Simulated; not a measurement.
# SiGeHO (quartet): trial inputs and their diagnosis

2 inputs are run for SiGeHO (quartet) as typed; the log has to tell whether the result can be used and what must change.

Computed with an electronic-structure code, Gaussian basis. Level: the settings change from run to run.

24 further runs of the same task are left out: 12 that didn't finish, 12 set aside as unsound or not needed. Runs told in other sessions of the task aren't counted.

**1. The system**

The geometry is a PBE0/def2-TZVP stationary point (not a proven minimum). No spin-orbit coupling is included. The filled d shell of Ge may be among the frozen orbitals whatever the setting's name suggests.

4 atoms, charge 0, spin multiplicity 4.

Atoms are counted from 1 here; the program's logs count them from 0.

Bond lengths: Ge1–O2 1.777 Å, Ge1–H4 1.564 Å, O2–Si3 1.641 Å. Angles: O2–Ge1–H4 115.7°, Ge1–O2–Si3 150.5°.

**2. Input 1**

in.yaml reads:

```yaml
crystal:
  periodic: [false, false, false]
  atoms:
    - {symbol: Ge, position_ang: [0.000000, 0.004847, 1.021232]}
    - {symbol: O, position_ang: [0.000000, -0.359730, -0.718378]}
    - {symbol: Si, position_ang: [0.000000, 0.137734, -2.282184]}
    - {symbol: H, position_ang: [0.000000, 1.522968, 1.396565]}
basis:
  gaussian: {orbitals: cc-pVDZ}
magnetization: {spin_polarized: false, initial_magnetization: 3}
hamiltonian: {xc: r2scan}
correlation: {active_space: {window: {electrons: 5, orbitals: 5}}}
```

Command:

```sh
$ dft run in.yaml --threads 1 --pin off --events-out ev --progress --plain --max-ram 2393MiB
```

What it wrote:

```text
Error: invalid value for `correlation.active_space`: it starts from restricted Hartree–Fock orbitals; set hamiltonian.xc: hf without magnetization.spin_polarized
```

It took 0.03 s on 1 thread of AMD EPYC 7R43, shared host.

**Diagnosis.** The run was refused. An active space is asked on a functional's orbitals. Fix: start from Hartree-Fock.

**3. Input 2**

in.yaml reads:

```yaml
crystal:
  periodic: [false, false, false]
  atoms:
    - {symbol: Ge, position_ang: [0.000000, 0.004847, 1.021232]}
    - {symbol: O, position_ang: [0.000000, -0.359730, -0.718378]}
    - {symbol: Si, position_ang: [0.000000, 0.137734, -2.282184]}
    - {symbol: H, position_ang: [0.000000, 1.522968, 1.396565]}
basis:
  gaussian: {orbitals: STO-3G}
magnetization: {spin_polarized: false, initial_magnetization: 3}
correlation: {method: sc_nevpt2, electrons: outside_noble_gas, active_space: {window: {electrons: 5, orbitals: 5}, states: [{multiplicity: 5, weights: [1, 1, 1, 1, 1, 1, 1, 1, 1, 1, 1, 1, 1, 1, 1, 1, 1, 1, 1, 1, 1, 1, 1, 1, 1, 1, 1, 1, 1, 1]}]}}
scf: {omitted_lower_state_checks: [cluster_reference]}
```

The command is unchanged.

What it wrote:

```text
Functional definition: HF
  name "HF"
  cite "Fock, Z. Phys. 61, 126 (1930) doi:10.1007/BF01340294"
  parent pbe
  exchange = exact_x
  correlation = 0
these checks for a lower state are left out or cut short: cluster_reference
495 factors; integrals over basis functions are off by at most 5.0e-8 eV
mean field evaluation 1: about -65622.2613 eV, gradient 1.8e1 eV
mean field evaluation 2: about -65622.3239 eV, gradient 1.8e1 eV
mean field evaluation 4: about -65623.9926 eV, gradient 2.6e0 eV
mean field evaluation 8: about -65624.0651 eV, gradient 9.8e-5 eV
mean field evaluation 16: about -65621.0189 eV, gradient 8.9e-2 eV
mean field evaluation 32: about -65621.1905 eV, gradient 4.2e-2 eV
mean field evaluation 64: about -65621.0433 eV, gradient 2.2e-1 eV
mean field evaluation 96: about -65624.0220 eV, gradient 1.4e0 eV
mean field -65624.06428284 eV, -2411.6398808061 hartree, gradient 1.8e-6 eV, S^2 3.750000; 14 other end points of the search recorded, 0 dependent functions left out
reference -65624.06428284 eV, -2411.6398808061 hartree; 29, 26 occupied and 4, 7 virtual orbitals, 495 factors
Error: 5 electrons in 5 orbitals have no state of multiplicity 5
```

Run time: 2.2 s. Hardware: 1 thread of AMD EPYC 7R43, shared host.

Diagnosis: The run stopped with an error. The list of states asked for (weights, spin or count) can't be met. Cure: mend what the message names.

**4. Summary**

```tsv
input	level	ended	cause	time
1	CASSCF(5,5)/cc-pVDZ	refused	an active space is asked on a functional's orbitals	0.03 s
2	NEVPT2(5,5)/STO-3G	stopped by an error	the list of states asked for (weights, spin or count) can't be met	2.2 s
```

1 refused, 1 stopped by an error.
